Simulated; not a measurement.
# MnRu (P-6m2): further runs

Runs on MnRu. Level: PBEsol. Tasks: band structure.

Everything below comes from runs of the program. Logs are shortened: lines on timing, memory, paths and dates and some standing lists are left out, and cuts for length are marked.

## (1) The structure

The structure is hexagonal, space group P-6m2 (No. 187). Conventional cell: a = 2.625 Å, b = 2.625 Å, c = 4.066 Å, α = 90.00°, β = 90.00°, γ = 120.00°. Ru (site symmetry -6m2) is surrounded by 6 Mn at 2.54 Å and 6 Ru at 2.63 Å. Around Mn (site symmetry -6m2) lie 6 Ru at 2.54 Å and 6 Mn at 2.63 Å.

The cell comes from a database or a generator and needn't be the stable form of this composition.

## (2) Band structure, PBEsol, collinear spin, ferromagnetic start

File input.yaml:

```yaml
crystal:
  lattice:
    - [2.6252191426, 0.0, 0.0]
    - [-1.3126095713, 2.273506468, 0.0]
    - [0.0, 0.0, 4.06550715]
  atoms:
    - { symbol: Ru, position: [0.3333333333, 0.6666666667, 0.0], spin: 1.0 }
    - { symbol: Mn, position: [0.6666666667, 0.3333333333, 0.5], spin: 4.0 }
kpoints:
  mp_grid: { grid: [9, 9, 5] }
  band_path:
    path:
      - [0.0, 0.0, 0.0]
      - [0.5, 0.0, 0.0]
      - [0.3333333333, 0.3333333333, 0.0]
      - [0.0, 0.0, 0.0]
      - [0.0, 0.0, 0.5]
      - [0.5, 0.0, 0.5]
      - [0.3333333333, 0.3333333333, 0.5]
      - [0.0, 0.0, 0.5]
    npoints: 12
scf:
  occupations: { method: fermi_dirac, width: 0.05 }
hamiltonian:
  xc: pbesol
  pseudopotentials: { kind: all_electron, lapw: { basis_error: 0.001 } }
magnetization:
  spin_polarized: true
output:
  forces: true
  stress: true
  eigenvalues: true
```

Potentials or basis: all-electron LAPW, scalar-relativistic.

Run with:

```sh
dft run input.yaml --threads 2 --pin off --max-ram 6144MiB --backend cpu --events-out ev --progress --plain --runs-dir out
```

Output:

```text
Warning: RAYON_NUM_THREADS=2 ignored (pool sized by the plan → 2); use --threads N
LAPW: plane waves up to 8.862 Å⁻¹, error target 1.0e-3 eV per atom; small_component_spin mean_spin; Mn in spheres of 1.249 Å, 15 of its electrons in bands, Dirac shells []; Ru in spheres of 1.286 Å, 32 of its electrons in bands, Dirac shells [] (how accurate: hamiltonian.pseudopotentials.lapw.basis_error, Limitations)
Engine: dft, aarch64-unknown-linux-gnu
Pseudopotentials: kind: all_electron
Pseudopotential: Ru, LAPW, valence charge 32, lapw/all_electron/scalar/gaussian/Ru, Koelling and Harmon's equation, gaussian nucleus
Pseudopotential: Mn, LAPW, valence charge 15, lapw/all_electron/scalar/gaussian/Mn, Koelling and Harmon's equation, gaussian nucleus
Functional definition: PBEsol
  exchange = pbesol_x
  correlation = pbesol_c
Crystal: 2 atoms, lattice volume = 24.265 Å³
Basis set: ecut = 299.23048338747185 eV, 299 PW (Γ), exchange–correlation at level 2
Bands: 32, of which v1, the nominal top of the filled ones, is band 24 counted from 1 (23 counted from 0)
Symmetry: 12 space group operations
Space group: P-6m2 (ITA 187), of the structure as read, at distance tolerance 2.9e-5 Å
Magnetic group: BNS 187.209 (UNI 1439), of the structure as read, at distance tolerance 2.9e-5 Å
k-points: 36 of 405 (time reversal used)
Non-local potential: Ru, projectors of the file, none
Non-local potential: Mn, projectors of the file, none
Initial density: superposition of atomic densities (chi_scale 0.1, normalization cell)
Starting moments: Σ|m| = 5 μB on 2 of 2 sites
Initial wavefunctions: plane waves of lowest kinetic energy (no species holds an atomic orbital)
Functional: x = pbesol(κ = 0.804, μ = 0.12345679012345678), c = pbesol(β = 0.046)
iter 1 solved again at ethr=2.59e-3 eV; its pass at ethr=1.00e-1 eV (dr2=1.22e0 eV) is discarded
SCF iter   1: F=—  HF=-154731.058508 eV  |F-HF|=—  |Δ(HF+E_count)|=         —  Δρ=9.88e-2 (↑9.41e-2 ↓9.88e-2)  dr2=1.22e0  dr2_m=1.93e0  M=1.244 μB ∫|m|=1.532 μB  β_m=0.30  ethr=2.59e-3  ⟨swp⟩=2.0  Hψ=14850  notcnv=0
Mixer restart at iter 1: flushing history
preconditioner: auto → none  [metal: Δε(μ)=0.016 eV  Ē_g=11.106 eV  σ=0.050 eV  W_gap=0.08  n_scr=8 (ndim 8)  ℏωp=29.2 eV  f_vac=0.000  D(μ)=2.33/eV (n_scr^D=34)  sad-step TF]
SCF iter   2: F=—  HF=-154731.137953 eV  |F-HF|=—  |Δ(HF+E_count)|=   7.94e-2  Δρ=7.55e-2 (↑7.08e-2 ↓7.55e-2)  dr2=5.50e-1  dr2_m=1.13e0  M=1.051 μB ∫|m|=1.313 μB  β_m=0.65  ethr=2.59e-3  ⟨swp⟩=2.0  Hψ=6751  notcnv=0
SCF iter   3: F=—  HF=-154731.317515 eV  |F-HF|=—  |Δ(HF+E_count)|=   1.80e-1  Δρ=2.72e-2 (↑1.30e-2 ↓2.72e-2)  dr2=8.95e-1  dr2_m=2.20e-2  M=0.447 μB ∫|m|=0.575 μB  β_m=0.58  ethr=1.17e-3  ⟨swp⟩=2.1  Hψ=6429  notcnv=0
SCF iter   4: F=—  HF=-154731.045384 eV  |F-HF|=—  |Δ(HF+E_count)|=         —  Δρ=1.85e-2 (↑1.85e-2 ↓7.68e-3)  dr2=4.83e-1  dr2_m=7.32e-3  M=0.314 μB ∫|m|=0.410 μB  β_m=0.50  ethr=1.17e-3  ⟨swp⟩=3.0  Hψ=6703  notcnv=0
the basis was enlarged: its passes take 545.4 KiB over the memory plan, 2 of 2 planned eigensolver slots
iter 5 solved again at ethr=4.87e-5 eV; its pass at ethr=1.03e-3 eV (dr2=2.29e-2 eV) is discarded
SCF iter   5: F=—  HF=-154731.041560 eV  |F-HF|=—  |Δ(HF+E_count)|=   3.82e-3  Δρ=5.45e-3 (↑5.45e-3 ↓2.72e-3)  dr2=2.29e-2  dr2_m=2.33e-3  M=0.372 μB ∫|m|=0.455 μB  β_m=0.58  ethr=4.87e-5  ⟨swp⟩=2.0  Hψ=11020  notcnv=0
SCF iter   6: F=—  HF=-154731.043973 eV  |F-HF|=—  |Δ(HF+E_count)|=   2.41e-3  Δρ=1.97e-3 (↑1.97e-3 ↓1.21e-3)  dr2=2.17e-4  dr2_m=5.30e-4  M=0.366 μB ∫|m|=0.426 μB  β_m=0.61  ethr=4.87e-5  ⟨swp⟩=2.0  Hψ=6709  notcnv=0
SCF iter   7: F=—  HF=-154731.044071 eV  |F-HF|=—  |Δ(HF+E_count)|=   9.82e-5  Δρ=9.28e-4 (↑4.54e-4 ↓9.28e-4)  dr2=1.57e-4  dr2_m=1.03e-4  M=0.346 μB ∫|m|=0.392 μB  β_m=0.74  ethr=4.62e-7  ⟨swp⟩=2.7  Hψ=6693  notcnv=0
SCF iter   8: F=—  HF=-154731.044023 eV  |F-HF|=—  |Δ(HF+E_count)|=   4.78e-5  Δρ=4.04e-4 (↑1.90e-4 ↓4.04e-4)  dr2=2.38e-4  dr2_m=3.69e-6  M=0.327 μB ∫|m|=0.365 μB  β_m=0.87  ethr=3.35e-7  ⟨swp⟩=2.0  Hψ=6411  notcnv=0
SCF iter   9: F=—  HF=-154731.044035 eV  |F-HF|=—  |Δ(HF+E_count)|=   1.18e-5  Δρ=7.95e-5 (↑7.95e-5 ↓4.78e-5)  dr2=1.29e-6  dr2_m=8.33e-7  M=0.319 μB ∫|m|=0.354 μB  β_m=0.88  ethr=3.35e-7  ⟨swp⟩=2.0  Hψ=6411  notcnv=0
SCF iter  10: F=—  HF=-154731.044036 eV  |F-HF|=—  |Δ(HF+E_count)|=   8.92e-7  Δρ=2.79e-5 (↑2.79e-5 ↓2.68e-5)  dr2=1.80e-9  dr2_m=1.66e-7  M=0.321 μB ∫|m|=0.356 μB  β_m=0.91  ethr=2.75e-9  ⟨swp⟩=2.0  Hψ=6412  notcnv=0
SCF iter  11: F=—  HF=-154731.044036 eV  |F-HF|=—  |Δ(HF+E_count)|=   4.37e-8  Δρ=4.96e-6 (↑4.96e-6 ↓4.57e-6)  dr2=3.35e-10  dr2_m=4.96e-9  M=0.322 μB ∫|m|=0.357 μB  β_m=0.88  ethr=9.51e-12 (applied; sched 3.82e-12)  ⟨swp⟩=3.0  Hψ=7002  notcnv=0
SCF iter  12: F=—  HF=-154731.044036 eV  |F-HF|=—  |Δ(HF+E_count)|=  5.82e-10  Δρ=1.14e-6 (↑1.14e-6 ↓9.98e-7)  dr2=1.15e-11  dr2_m=2.52e-10  M=0.322 μB ∫|m|=0.357 μB  β_m=0.89  ethr=8.48e-12 (applied; sched 1.00e-12)  ⟨swp⟩=2.0  Hψ=6411  notcnv=0
SCF iter  13: F=-154731.044036 eV  HF=-154731.044036 eV  |F-HF|=4.95e-10  |Δ(HF+E_count)|=  1.75e-10  Δρ=2.88e-7 (↑2.74e-7 ↓2.88e-7)  dr2=1.96e-10  dr2_m=2.98e-13  M=0.322 μB ∫|m|=0.357 μB  ethr=8.48e-12 (applied; sched 1.00e-12)  ⟨swp⟩=2.0  Hψ=6411  notcnv=0
SCF 1 converged in 13 iterations: F = -154731.044036 eV  dr2 = 1.96e-10
NSCF: frozen V_eff on 85 k-points
SCF converged after 13 iterations
Magnetization: 0.3216 μB (23.6608 up, 23.3392 down)
Absolute magnetization: 0.3569 μB (∫|ρ↑−ρ↓|)
Spin contamination: 0.0069 ħ² per cell (⟨S²⟩ above its minimum at these occupations)
Per-site moments (μB) at R_I (Å): [(-0.011758174169727909, 1.2864277914174096), (0.3317667456977613, 1.2491876014667223)]
Free energy (F): -154731.044036 eV
Harris-Foulkes:  -154731.044036 eV  (|F-HF|=4.95e-10)
Internal energy: -154731.023433 eV  (E = F + TS)
E sigma→0 (E₀):  -154731.033735 eV
Entropy (-TS):   -0.020603 eV (-10.301 meV/atom)
Fermi energy:    23.324887 eV
--- Per-component energies (eV) ---
  E_band       = -5146.047827
  E_kinetic    = 160029.354144
  E_xc         = -4970.729895
  E_electrostatic = -309789.647682  (all electrons and nuclei)
  E_smearing   = -0.020603  (= −TS)
  E_closure    = 0.000000  (closes the sum)
  E_atoms      = -154710.807146  (free atoms, spherical and without spin; not in F)
  Σ components = -154731.044036   (vs F -154731.044036, Δ=0.00e0)
  Basis errors (estimates in eV, not in F): energy 2.1e-4 per atom: plane waves 2.0e-4 (1.0e-4 summed), levels above the bands 5.8e-143, relativity 1.5e-8, radial functions 1.7e-5, core shells 1.2e-7; eigenvalues (radial functions only) 4.2e-6; not estimated: angular momenta, meshes, grids; target (lapw.basis_error) 1.0e-3; muffin-tin radii Mn 1.249 Å, Ru 1.286 Å
--- Forces (eV/Å), atoms counted from 1 ---
  atom   1  Ru    -0.00000000     0.00000000     0.00000000
  atom   2  Mn     0.00000000    -0.00000000    -0.00000000
  max |Σ_I F_I| component: 9.25e-18 eV/Å
--- Stress (GPa, compression-positive) ---
       -4.261636       0.000000      -0.000000
        0.000000      -4.261636      -0.000000
       -0.000000      -0.000000      -2.944178
  P = ⅓ Tr σ = -3.8225 GPa (-38.225 kbar)
--- Band table (eV; the first three rows and the last of 72) ---
  k-point 0 ↑: bands = ["-419.9160", "-419.9160", "-419.9019", "-246.2691", "-246.2691", "-246.2603", "-246.2535", "-246.2535", "-55.7096", "-49.4898", "-24.6814", "-24.3669", "-24.3669", "-19.4289", "-18.9810", "-18.9810", "15.1999", "17.6287", "21.0003", "21.0003", "22.0591", "22.5129", "22.5129", "22.5185", "22.5185", "24.7391", "24.7516", "24.7516", "33.6790", "39.2739", "43.7324", "44.8379"]
  k-point 1 ↑: bands = ["-419.9160", "-419.9160", "-419.9019", "-246.2691", "-246.2691", "-246.2603", "-246.2535", "-246.2535", "-55.7093", "-49.4907", "-24.6671", "-24.3666", "-24.3666", "-19.4508", "-18.9815", "-18.9815", "15.6445", "17.7323", "20.8654", "20.8654", "21.8395", "22.1682", "22.1682", "23.0543", "23.0543", "23.4734", "24.7638", "24.7638", "35.3568", "39.0249", "42.5780", "45.6901"]
  k-point 2 ↑: bands = ["-419.9160", "-419.9160", "-419.9019", "-246.2691", "-246.2691", "-246.2603", "-246.2535", "-246.2535", "-55.7087", "-49.4922", "-24.6438", "-24.3661", "-24.3661", "-19.4865", "-18.9823", "-18.9823", "16.6931", "17.8508", "20.7299", "20.7299", "21.0108", "21.8417", "21.8417", "22.0055", "23.8216", "23.8216", "24.5648", "24.5648", "37.9190", "38.8766", "42.2323", "44.7632"]
  k-point 35 ↓: bands = ["-419.9168", "-419.9168", "-419.9037", "-246.2697", "-246.2697", "-246.2615", "-246.2564", "-246.2564", "-55.2917", "-49.3241", "-24.2710", "-24.2545", "-24.2452", "-19.6828", "-19.6679", "-19.3149", "19.0790", "19.2533", "20.1010", "20.1073", "20.5347", "21.9726", "22.9066", "23.4461", "24.8037", "24.9917", "30.2225", "32.1823", "32.2643", "34.7210", "34.8117", "35.8906"]
```

Wall time 42 s (2 threads of Arm Neoverse V1, shared host); peak memory 0.45 GiB.

What came out:

| Quantity | Value |
| --- | --- |
| Free energy | -154731.0440 eV |
| Pressure | -3.8 GPa |
| Band gap along the path | none (metal or under the smearing width) |
| Net moment | 0.32 μB per cell |
| Absolute moment | 0.36 μB per cell |
| Site moments | Ru -0.01; Mn +0.33 μB |

Levels at the corners of the path, in eV from the Fermi level:
Spin up:
```csv
point,band 22,band 23,band 24,band 25,band 26,band 27
Γ,-0.81,-0.81,-0.81,-0.81,1.41,1.43
M,-1.18,-0.66,1.23,2.00,2.26,3.56
K,-1.34,-0.40,1.15,1.41,1.66,6.22
Γ,-0.81,-0.81,-0.81,-0.81,1.41,1.43
A,-1.54,-1.54,-1.45,0.72,0.72,1.10
L,-0.31,0.40,0.87,1.31,2.27,2.81
H,-1.61,-0.61,-0.32,1.22,1.54,6.73
A,-1.54,-1.54,-1.45,0.72,0.72,1.10
```
Spin down:
```csv
point,band 21,band 22,band 23,band 24,band 25,band 26,band 27,band 28
Γ,-1.06,-0.66,-0.66,-0.52,-0.52,1.45,1.60,1.60
M,-1.66,-0.96,-0.45,1.54,2.20,2.28,3.74,6.20
K,-2.98,-1.05,-0.21,1.38,1.59,1.89,6.34,7.00
Γ,-1.06,-0.66,-0.66,-0.52,-0.52,1.45,1.60,1.60
A,-2.57,-1.35,-1.35,-1.20,1.03,1.03,1.19,1.19
L,-0.76,0.01,0.60,0.94,1.63,2.28,2.96,3.70
H,-2.77,-1.39,-0.40,-0.09,1.48,1.67,6.89,9.18
A,-2.57,-1.35,-1.35,-1.20,1.03,1.03,1.19,1.19
```

Caveat: the k mesh is thin for a metal, which can move the energy by tens of meV per atom; the moment fell far below its start of 4 μB, so a state of higher moment may lie lower in energy; the starting moments weren't kept.

## (3) Band structure, PBEsol, non-collinear spin, ferromagnetic start, spin-orbit coupling

Changes to input.yaml since step 2:

```diff
@@ -6,4 +6,4 @@
   atoms:
-    - { symbol: Ru, position: [0.3333333333, 0.6666666667, 0.0], spin: 1.0 }
-    - { symbol: Mn, position: [0.6666666667, 0.3333333333, 0.5], spin: 4.0 }
+    - { symbol: Ru, position: [0.3333333333, 0.6666666667, 0.0], spin: 1.0, spin_axis: [0.0, 0.0, 1.0] }
+    - { symbol: Mn, position: [0.6666666667, 0.3333333333, 0.5], spin: 4.0, spin_axis: [0.0, 0.0, 1.0] }
 kpoints:
@@ -27,3 +27,4 @@
 magnetization:
-  spin_polarized: true
+  noncollinear: true
+  spin_orbit: true
 output:
```

Potentials or basis: all-electron LAPW, relativistic spinors.

Run with:

```sh
dft run input.yaml --threads 2 --pin off --max-ram 6144MiB --backend cpu --events-out ev --progress --plain --runs-dir out
```

Run time: 5.6 min. Hardware: 2 threads of Arm Neoverse V1, shared host; peak memory 0.89 GiB.

The run converged. Its results:

```
Free energy             : -154753.1064 eV
Pressure                : -3.8 GPa
Band gap along the path : none (metal or under the smearing width)
Net moment              : 0.30 μB per cell
Absolute moment         : 0.34 μB per cell
```

Stress tensor (GPa, compression positive):
```
-4.17  0.00  0.00
 0.00 -4.17  0.00
 0.00  0.00 -2.93
```

Levels at the corners of the path, in eV from the Fermi level:
| point | band 46 | band 47 | band 48 | band 49 | band 50 | band 51 |
| --- | --- | --- | --- | --- | --- | --- |
| Γ | -0.75 | -0.70 | -0.60 | -0.57 | -0.49 | 1.37 |
| M | -0.46 | 1.24 | 1.53 | 1.99 | 2.16 | 2.29 |
| K | -0.24 | 1.10 | 1.42 | 1.44 | 1.52 | 1.67 |
| Γ | -0.75 | -0.70 | -0.60 | -0.57 | -0.49 | 1.37 |
| A | -1.36 | -1.35 | -1.22 | 0.72 | 0.73 | 1.01 |
| L | 0.58 | 0.87 | 0.93 | 1.31 | 1.62 | 2.27 |
| H | -0.47 | -0.37 | -0.05 | 1.24 | 1.44 | 1.54 |
| A | -1.36 | -1.35 | -1.22 | 0.72 | 0.73 | 1.01 |

Moments on the atoms (μB; x, y, z):
```
Ru  0.00 0.00 0.00
Mn  0.00 0.00 0.29
```

Caveat: the k mesh is thin for a metal, which can move the energy by tens of meV per atom; the magnetic state may not be the lowest; the moment fell far below its start of 4 μB, so a state of higher moment may lie lower in energy; the starting moments weren't kept.
